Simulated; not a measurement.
# GaAs+ (quartet): one geometry, many settings at distance Ga1–As2 = 4.949 Å

Aim: run GaAs+ (quartet) at one geometry under a spread of methods and options, and see what each costs and gives.

The runs use an electronic-structure code, Gaussian basis; the settings change from run to run.

18 further runs of the same task are left out: 1 for a known fault of the program, 15 that didn't finish, 2 set aside as unsound or not needed. Runs told in other sessions of the task aren't counted.

### Step 1. What is computed

The geometry derives from a PBE0/def2-TZVP stationary point (not a proven minimum). One bond is set to the value named and the two fragments are kept rigid. No spin-orbit coupling is included. The filled d shell of Ga, As may be among the frozen orbitals whatever the setting's name suggests.

2 atoms, charge 1, spin multiplicity 4.

Atoms are counted from 1 here; the program's logs count them from 0.

No contacts short enough for the rule that draws bonds.

As a file:

```xyz
2
charge 1, multiplicity 4
Ga    0.00000    0.00000    0.00000
As    0.00000    0.00000    4.94900
```

### Step 2. CCSD(T) on UHF/6-31G

in.yaml reads:

```yaml
crystal:
  periodic: [false, false, false]
  atoms:
    - {symbol: Ga, position_ang: [0.000000, 0.000000, 0.000000]}
    - {symbol: As, position_ang: [0.000000, 0.000000, 4.949000]}
basis:
  gaussian: {orbitals: 6-31G}
total_charge: 1
magnetization: {spin_polarized: true, initial_magnetization: 3}
correlation: {method: ccsd_t, electrons: outside_noble_gas}
scf: {lower_state_search: off}
output: {forces: true}
```

Started as:

```bash
> dft run in.yaml --threads 1 --pin off --events-out ev --progress --plain --max-ram 2393MiB
```

What it wrote, shortened:

```text
Functional definition: HF
  name "HF"
  cite "Fock, Z. Phys. 61, 126 (1930) doi:10.1007/BF01340294"
  parent pbe
[...]
502 factors; integrals over basis functions are off by at most 6.5e-4 eV
[...]
mean field -113105.72920197 eV, -4156.5588823556 hartree, gradient 6.2e-6 eV, S^2 3.750302; 0 other end points of the search recorded, 0 dependent functions left out
28 core orbitals not correlated: weight in the atoms' cores, before any rotation towards them, 1.000 or more for the frozen orbitals, at most 0.000 for the correlated occupied ones
reference -113105.72920197 eV, -4156.5588823556 hartree; 5, 2 occupied and 25, 28 virtual orbitals, 502 factors
second order -0.98977699 eV of doubles, -0.00000000 eV of singles
cycle   1  -1.29770538 eV  change   -3.1e-1 eV  update   6.1e-2
[...]
cycle  12  -1.47521099 eV  change   -6.1e-7 eV  update   6.5e-7
perturbative correction -0.00445808 eV, -0.0001638313 hartree
[...]
Total energy: -113107.20887103 eV, -4156.6132591906 hartree
Atom 0 at     0.000000     0.000000     0.000000 Å, force     0.000000     0.000000     0.053886 eV/Å
Atom 1 at     0.000000     0.000000     4.949000 Å, force     0.000000     0.000000    -0.053886 eV/Å
Dipole moment:    -0.000000    -0.000000    -2.395746 e Å
Checks for a lower state left out: starts, cluster_reference, orbital_swaps, neighbouring_geometries, increment
```

Wall time 2.6 s (1 thread of Arm Neoverse V1, shared host).

From the report: ⟨S²⟩ of the determinant 3.750 (pure quartet: 3.75); correlation -1.4797 eV; T1 0.006; largest double amplitude 0.10.

### Step 3. CCSD/pcseg-2

in.yaml reads:

```yaml
crystal:
  periodic: [false, false, false]
  atoms:
    - {symbol: Ga, position_ang: [0.000000, 0.000000, 0.000000]}
    - {symbol: As, position_ang: [0.000000, 0.000000, 4.949000]}
basis:
  gaussian: {orbitals: pcseg-2}
total_charge: 1
magnetization: {spin_polarized: false, initial_magnetization: 3}
hamiltonian: {xc: {name: PBE0}}
correlation: {method: ccsd, electrons: outside_noble_gas}
output: {forces: true}
```

Same command.

What it wrote, shortened:

```text
Functional definition: PBE0
  name "PBE0"
  cite "Adamo & Barone, J. Chem. Phys. 110, 6158 (1999) doi:10.1063/1.478522"
  cite "Perdew, Burke & Ernzerhof, Phys. Rev. Lett. 77, 3865 (1996) doi:10.1103/PhysRevLett.77.3865"
  parent pbe
[...]
583 factors; integrals over basis functions are off by at most 8.4e-4 eV
[...]
mean field -113198.04028093 eV, -4159.9512519368 hartree, gradient 1.2e-6 eV, S^2 3.750000; 2 other end points of the search recorded, 0 dependent functions left out
28 core orbitals not correlated: weight in the atoms' cores, before any rotation towards them, 1.000 or more for the frozen orbitals, at most 0.000 for the correlated occupied ones
reference -113123.68820964 eV, -4157.2188637143 hartree; 5, 2 occupied and 53, 56 virtual orbitals, 583 factors
second order -2.68292173 eV of doubles, -0.11513803 eV of singles
cycle   1  -3.27962313 eV  change   -4.8e-1 eV  update   6.3e-2
[...]
cycle  13  -3.48657517 eV  change   -6.7e-8 eV  update   4.4e-7
[...]
Total energy: -113127.17478480 eV, -4157.3469929883 hartree
Atom 0 at     0.000000     0.000000     0.000000 Å, force    -0.000000     0.000000     0.065330 eV/Å
Atom 1 at     0.000000     0.000000     4.949000 Å, force    -0.000000     0.000000    -0.065330 eV/Å
Dipole moment:     0.000000    -0.000000    -2.381042 e Å
```

It took 15 s on 1 thread of Arm Neoverse V1, shared host; peak memory 0.25 GiB.

From the report: correlation -3.4866 eV; T1 0.031; largest double amplitude 0.10. The orbitals are Kohn-Sham ones, so correlation energy and T1 don't compare with those on Hartree-Fock orbitals.

### Step 4. CCSDT on ROHF/cc-pVDZ

in.yaml reads:

```yaml
crystal:
  periodic: [false, false, false]
  atoms:
    - {symbol: Ga, position_ang: [0.000000, 0.000000, 0.000000]}
    - {symbol: As, position_ang: [0.000000, 0.000000, 4.949000]}
basis:
  gaussian: {orbitals: cc-pVDZ, point_charges: [{charge: 0.50, position_ang: [3.544, 0.766, -0.315]}]}
total_charge: 1
magnetization: {spin_polarized: false, initial_magnetization: 3}
correlation: {method: ccsdt, electrons: outside_noble_gas}
```

Same command.

What it wrote, shortened:

```text
Functional definition: HF
  name "HF"
  cite "Fock, Z. Phys. 61, 126 (1930) doi:10.1007/BF01340294"
  parent pbe
[...]
1003 factors; integrals over basis functions are off by at most 1.7e-7 eV
[...]
mean field -113120.07185643 eV, -4157.0859651853 hartree, gradient 3.9e-6 eV, S^2 3.750000; 1 other end points of the search recorded, 0 dependent functions left out
determinant -113120.07185643 eV, -4157.0859651853 hartree, with singles and doubles -113122.96020564 eV, -4157.1921100607 hartree
determinant -113116.97671332 eV, -4156.9722207738 hartree, with singles and doubles -113119.93991723 eV, -4157.0811165092 hartree
28 core orbitals not correlated: weight in the atoms' cores, before any rotation towards them, 1.000 or more for the frozen orbitals, at most 0.000 for the correlated occupied ones
reference -113120.07185643 eV, -4157.0859651853 hartree; 5, 2 occupied and 21, 24 virtual orbitals, 1003 factors
second order -2.14849841 eV of doubles, -0.00085649 eV of singles
cycle   1  -2.67096250 eV  change   -5.2e-1 eV  update   6.6e-2
[...]
cycle  20  -2.91541677 eV  change   -2.4e-8 eV  update   2.2e-7
Total energy: -113122.98727320 eV, -4157.1931047753 hartree
```

Wall time 7 s (1 thread of Arm Neoverse V1, shared host).

From the report: correlation -2.9154 eV; T1 0.006; largest double amplitude 0.10.

### Step 5. NEVPT4(SD)(3,4)/STO-3G

in.yaml reads:

```yaml
crystal:
  periodic: [false, false, false]
  atoms:
    - {symbol: Ga, position_ang: [0.000000, 0.000000, 0.000000]}
    - {symbol: As, position_ang: [0.000000, 0.000000, 4.949000]}
basis:
  gaussian: {orbitals: STO-3G}
total_charge: 1
magnetization: {spin_polarized: false, initial_magnetization: 3}
correlation: {method: fic_nevpt4_sd, electrons: all, active_space: {window: {electrons: 3, orbitals: 4}, states: [{multiplicity: 4, weights: [0.5, 1]}]}}
```

Launched as before.

What it wrote, shortened:

```text
Functional definition: HF
  name "HF"
  cite "Fock, Z. Phys. 61, 126 (1930) doi:10.1007/BF01340294"
  parent pbe
[...]
374 factors; integrals over basis functions are off by at most 3.8e-8 eV
[...]
mean field -111836.42038019 eV, -4109.9126435236 hartree, gradient 6.9e-7 eV, S^2 3.750000; 29 other end points of the search recorded, 0 dependent functions left out
reference -111836.42038019 eV, -4109.9126435236 hartree; 33, 30 occupied and 3, 6 virtual orbitals, 374 factors
state -111836.41261496 eV, -4109.9123581567 hartree
state -111836.13748028 eV, -4109.9022471435 hartree
state -111836.41261496 eV, -4109.9123581567 hartree; corrected -111837.94062715 eV, -4109.9685115688 hartree
state -111836.13748028 eV, -4109.9022471435 hartree; corrected -111837.19063435 eV, -4109.9409498420 hartree
Total energy: -111837.44063195 eV, -4109.9501370843 hartree
```

It took 16 s on 1 thread of Arm Neoverse V1, shared host.

From the report: 2 determinants; active occupations (of the averaged states) 1.00, 1.00, 0.67, 0.33.

### Step 6. CCSD on ROHF/cc-pVDZ

in.yaml reads:

```yaml
crystal:
  periodic: [false, false, false]
  atoms:
    - {symbol: Ga, position_ang: [0.000000, 0.000000, 0.000000]}
    - {symbol: As, position_ang: [0.000000, 0.000000, 4.949000]}
basis:
  gaussian: {orbitals: cc-pVDZ}
total_charge: 1
magnetization: {spin_polarized: false, initial_magnetization: 3}
correlation: {method: ccsd, electrons: outside_noble_gas}
scf: {lower_state_search: full}
output: {forces: true}
```

Launched as before.

What it wrote, shortened:

```text
Functional definition: HF
  name "HF"
  cite "Fock, Z. Phys. 61, 126 (1930) doi:10.1007/BF01340294"
  parent pbe
[...]
650 factors; integrals over basis functions are off by at most 1.5e-4 eV
[...]
mean field -113121.98740812 eV, -4157.1563604113 hartree, gradient 1.2e-6 eV, S^2 3.750000; 6 other end points of the search recorded, 0 dependent functions left out
[...]
28 core orbitals not correlated: weight in the atoms' cores, before any rotation towards them, 1.000 or more for the frozen orbitals, at most 0.000 for the correlated occupied ones
reference -113121.98740812 eV, -4157.1563604113 hartree; 5, 2 occupied and 21, 24 virtual orbitals, 650 factors
second order -2.14944897 eV of doubles, -0.00077814 eV of singles
cycle   1  -2.67258067 eV  change   -5.2e-1 eV  update   6.5e-2
[...]
cycle  10  -2.88984069 eV  change    2.1e-6 eV  update   2.7e-6
[...]
Total energy: -113124.87724881 eV, -4157.2625600978 hartree
Atom 0 at     0.000000     0.000000     0.000000 Å, force    -0.000000     0.000000     0.065293 eV/Å
Atom 1 at     0.000000     0.000000     4.949000 Å, force     0.000000    -0.000000    -0.065293 eV/Å
Dipole moment:     0.000000     0.000000    -2.403046 e Å
```

Run time: 5.5 s. Hardware: 1 thread of Arm Neoverse V1, shared host.

From the report: correlation -2.8898 eV; T1 0.004; largest double amplitude 0.10.

### Step 7. MP2 on UHF/cc-pVDZ

in.yaml reads:

```yaml
crystal:
  periodic: [false, false, false]
  atoms:
    - {symbol: Ga, position_ang: [0.000000, 0.000000, 0.000000]}
    - {symbol: As, position_ang: [0.000000, 0.000000, 4.949000]}
basis:
  gaussian: {orbitals: cc-pVDZ}
total_charge: 1
magnetization: {spin_polarized: true, initial_magnetization: 3}
correlation: {method: mp2, electrons: outside_noble_gas}
```

The command is unchanged.

What it wrote:

```text
Functional definition: HF
  name "HF"
  cite "Fock, Z. Phys. 61, 126 (1930) doi:10.1007/BF01340294"
  parent pbe
  exchange = exact_x
  correlation = 0
650 factors; integrals over basis functions are off by at most 1.5e-4 eV
mean field evaluation 1: about -113121.6522 eV, gradient 6.4e0 eV
mean field evaluation 2: about -113121.6559 eV, gradient 6.4e0 eV
mean field evaluation 4: about -113122.0043 eV, gradient 4.5e-1 eV
mean field evaluation 8: about -113122.0083 eV, gradient 1.4e-6 eV
mean field -113122.00826981 eV, -4157.1571270644 hartree, gradient 6.4e-7 eV, S^2 3.750756; 0 other end points of the search recorded, 0 dependent functions left out
28 core orbitals not correlated: weight in the atoms' cores, before any rotation towards them, 1.000 or more for the frozen orbitals, at most 0.000 for the correlated occupied ones
reference -113122.00826981 eV, -4157.1571270644 hartree; 5, 2 occupied and 21, 24 virtual orbitals, 650 factors
second order -2.14411507 eV of doubles, -0.00000000 eV of singles
Total energy: -113124.15238488 eV, -4157.2359218399 hartree
```

It took 1.3 s on 1 thread of Arm Neoverse V1, shared host.

From the report: ⟨S²⟩ of the determinant 3.751 (pure quartet: 3.75).

### Step 8. MRCISD+Q(relaxed)(3,6)/cc-pVDZ

in.yaml reads:

```yaml
crystal:
  periodic: [false, false, false]
  atoms:
    - {symbol: Ga, position_ang: [0.000000, 0.000000, 0.000000]}
    - {symbol: As, position_ang: [0.000000, 0.000000, 4.949000]}
basis:
  gaussian: {orbitals: cc-pVDZ}
total_charge: 1
magnetization: {spin_polarized: false, initial_magnetization: 3}
correlation: {method: fic_mrcisd_q_relaxed, electrons: outside_noble_gas, active_space: {window: {electrons: 3, orbitals: 6}, states: [{multiplicity: 4, weights: [0.5, 1]}], root: 1}}
```

Same command.

What it wrote, shortened:

```text
Functional definition: HF
  name "HF"
  cite "Fock, Z. Phys. 61, 126 (1930) doi:10.1007/BF01340294"
  parent pbe
[...]
1003 factors; integrals over basis functions are off by at most 1.7e-7 eV
[...]
mean field -113121.98741514 eV, -4157.1563606695 hartree, gradient 3.5e-6 eV, S^2 3.750000; 0 other end points of the search recorded, 0 dependent functions left out
reference -113121.98741514 eV, -4157.1563606695 hartree; 33, 30 occupied and 21, 24 virtual orbitals, 1003 factors
state -113121.81407247 eV, -4157.1499904437 hartree
state -113118.08339459 eV, -4157.0128905604 hartree
contracted CI cycle   1: correlation -0.00000000 eV, -0.0000000000 hartree, residual 9.93e0 eV
contracted CI cycle   2: correlation -2.78781967 eV, -0.1024504831 hartree, residual 1.88e0 eV
contracted CI cycle   3: correlation -2.88729795 eV, -0.1061062427 hartree, residual 5.05e-1 eV
[...]
contracted CI cycle   2: correlation -2.68297740 eV, -0.0985976008 hartree, residual 1.71e0 eV
contracted CI cycle   3: correlation -2.77766499 eV, -0.1020773055 hartree, residual 5.20e-1 eV
contracted CI cycle   4: correlation -2.78551741 eV, -0.1023658769 hartree, residual 1.47e-1 eV
contracted CI cycle   5: correlation -2.78614979 eV, -0.1023891163 hartree, residual 3.10e-2 eV
contracted CI cycle   6: correlation -2.78618446 eV, -0.1023903905 hartree, residual 1.07e-2 eV
contracted CI cycle   7: correlation -2.78619010 eV, -0.1023905976 hartree, residual 5.75e-3 eV
contracted CI cycle   8: correlation -2.78619173 eV, -0.1023906575 hartree, residual 3.22e-3 eV
contracted CI cycle   9: correlation -2.78619211 eV, -0.1023906715 hartree, residual 1.53e-3 eV
contracted CI cycle  10: correlation -2.78619219 eV, -0.1023906744 hartree, residual 5.17e-4 eV
state -113118.08339459 eV, -4157.0128905604 hartree; corrected -113121.15061201 eV, -4157.1256087215 hartree
Total energy: -113121.15061201 eV, -4157.1256087215 hartree
```

Wall time 28 s (1 thread of Arm Neoverse V1, shared host).

From the report: 10 determinants; active occupations (of the averaged states) 1.00, 1.00, 0.67, 0.33, 0.00, 0.00.

### Step 9. MP2 on ROHF/6-31G

in.yaml reads:

```yaml
crystal:
  periodic: [false, false, false]
  atoms:
    - {symbol: Ga, position_ang: [0.000000, 0.000000, 0.000000]}
    - {symbol: As, position_ang: [0.000000, 0.000000, 4.949000]}
basis:
  gaussian: {orbitals: 6-31G}
total_charge: 1
magnetization: {spin_polarized: false, initial_magnetization: 3}
correlation: {method: mp2, electrons: valence}
output: {forces: true}
```

Same command.

What it wrote, shortened:

```text
Functional definition: HF
  name "HF"
  cite "Fock, Z. Phys. 61, 126 (1930) doi:10.1007/BF01340294"
  parent pbe
[...]
502 factors; integrals over basis functions are off by at most 6.5e-4 eV
[...]
mean field -113105.71865187 eV, -4156.5584946465 hartree, gradient 4.0e-6 eV, S^2 3.750000; 0 other end points of the search recorded, 0 dependent functions left out
[...]
18 core orbitals not correlated: weight in the atoms' cores, before any rotation towards them, 1.000 or more for the frozen orbitals, at most 0.000 for the correlated occupied ones
reference -113105.71865187 eV, -4156.5584946465 hartree; 15, 12 occupied and 25, 28 virtual orbitals, 502 factors
second order -9.55563214 eV of doubles, -0.00850284 eV of singles
[...]
Total energy: -113115.28278685 eV, -4156.9099701243 hartree
Atom 0 at     0.000000     0.000000     0.000000 Å, force     0.000000     0.000000     0.051332 eV/Å
Atom 1 at     0.000000     0.000000     4.949000 Å, force    -0.000000    -0.000000    -0.051332 eV/Å
Dipole moment:    -0.000000     0.000000    -2.403316 e Å
```

It took 2.1 s on 1 thread of Arm Neoverse V1, shared host.

### Step 10. NEVPT4(SD)(3,6)/cc-pVDZ

in.yaml reads:

```yaml
crystal:
  periodic: [false, false, false]
  atoms:
    - {symbol: Ga, position_ang: [0.000000, 0.000000, 0.000000]}
    - {symbol: As, position_ang: [0.000000, 0.000000, 4.949000]}
basis:
  gaussian: {orbitals: cc-pVDZ}
total_charge: 1
magnetization: {spin_polarized: false, initial_magnetization: 3}
correlation: {method: fic_nevpt4_sd, electrons: outside_noble_gas, active_space: {window: {electrons: 3, orbitals: 6}, states: [{multiplicity: 4, weights: [0.5, 1, 1, 1]}], root: 2}}
accuracy: high
```

Same command.

What it wrote, shortened:

```text
Functional definition: HF
  name "HF"
  cite "Fock, Z. Phys. 61, 126 (1930) doi:10.1007/BF01340294"
  parent pbe
[...]
951 factors; integrals over basis functions are off by at most 4.5e-9 eV
[...]
mean field -113121.98741528 eV, -4157.1563606747 hartree, gradient 2.5e-8 eV, S^2 3.750000; 0 other end points of the search recorded, 0 dependent functions left out
reference -113121.98741528 eV, -4157.1563606747 hartree; 33, 30 occupied and 21, 24 virtual orbitals, 951 factors
state -113121.65809249 eV, -4157.1442582851 hartree
state -113118.06438952 eV, -4157.0121921370 hartree
state -113118.03009448 eV, -4157.0109318177 hartree
state -113118.02407571 eV, -4157.0107106318 hartree
state -113121.65809249 eV, -4157.1442582851 hartree; corrected -113124.88565069 eV, -4157.2628688614 hartree
state -113118.06438952 eV, -4157.0121921370 hartree; corrected -113121.02121447 eV, -4157.1208534497 hartree
state -113118.03009448 eV, -4157.0109318177 hartree; corrected -113121.01106786 eV, -4157.1204805686 hartree
state -113118.02407571 eV, -4157.0107106318 hartree; corrected -113121.01915377 eV, -4157.1207777202 hartree
Total energy: -113121.01106786 eV, -4157.1204805686 hartree
```

Wall time 11 s (1 thread of Arm Neoverse V1, shared host).

From the report: 10 determinants; active occupations (of the averaged states) 0.86, 0.71, 0.71, 0.71, 0.00, 0.00.

### Step 11. The runs in one table

Where basis and cores are those of an earlier FCI/cc-pVDZ run (-113124.9061 eV), and the records show the same count of frozen orbitals and kind of state, the miss against it is given; a blank cell means that this couldn't be shown.

| level | correlated | functions | energy (eV) | from FCI (meV) | time |
| --- | --- | --- | --- | --- | --- |
| CCSD(T) on UHF/6-31G | outside noble gas | 58 | -113107.2089 |  | 2.6 s |
| CCSD/pcseg-2 (on PBE0 orbitals) | outside noble gas | 86 | -113127.1748 |  | 15 s |
| CCSDT on ROHF/cc-pVDZ (beside a point charge) | outside noble gas | 54 | -113122.9873 |  | 7 s |
| NEVPT4(SD)(3,4)/STO-3G (mean of several states) | all | 36 | -111837.4406 |  | 16 s |
| CCSD on ROHF/cc-pVDZ | outside noble gas | 54 | -113124.8772 | 28.8 | 5.5 s |
| MP2 on UHF/cc-pVDZ | outside noble gas | 54 | -113124.1524 | 753.7 | 1.3 s |
| MRCISD+Q(relaxed)(3,6)/cc-pVDZ (excited root 1 of an average) | outside noble gas | 54 | -113121.1506 |  | 28 s |
| MP2 on ROHF/6-31G | valence | 58 | -113115.2828 |  | 2.1 s |
| NEVPT4(SD)(3,6)/cc-pVDZ (excited root 2 of an average) | outside noble gas | 54 | -113121.0111 |  | 11 s |

### Step 12. Results

```
quantity                                                                value
    runs                                                                    9
quickest                                            MP2 on UHF/cc-pVDZ, 1.3 s
 slowest  MRCISD+Q(relaxed)(3,6)/cc-pVDZ (excited root 1 of an average), 28 s
```

In words: Total energies in different bases, with other cores or another treatment of relativity can't be set against each other. «valence» and «outside noble gas» are the program's key words; the logs give how many orbitals each freezes, and for Ga to Kr the 3d shell needn't follow the word's plain sense. MRCISD+Q(relaxed)(3,6)/cc-pVDZ (excited root 1 of an average) took 22 times as long as MP2 on UHF/cc-pVDZ; the jobs differ in more than the method. Among the correlated runs with a miss given, it spans +29 to +754 meV.
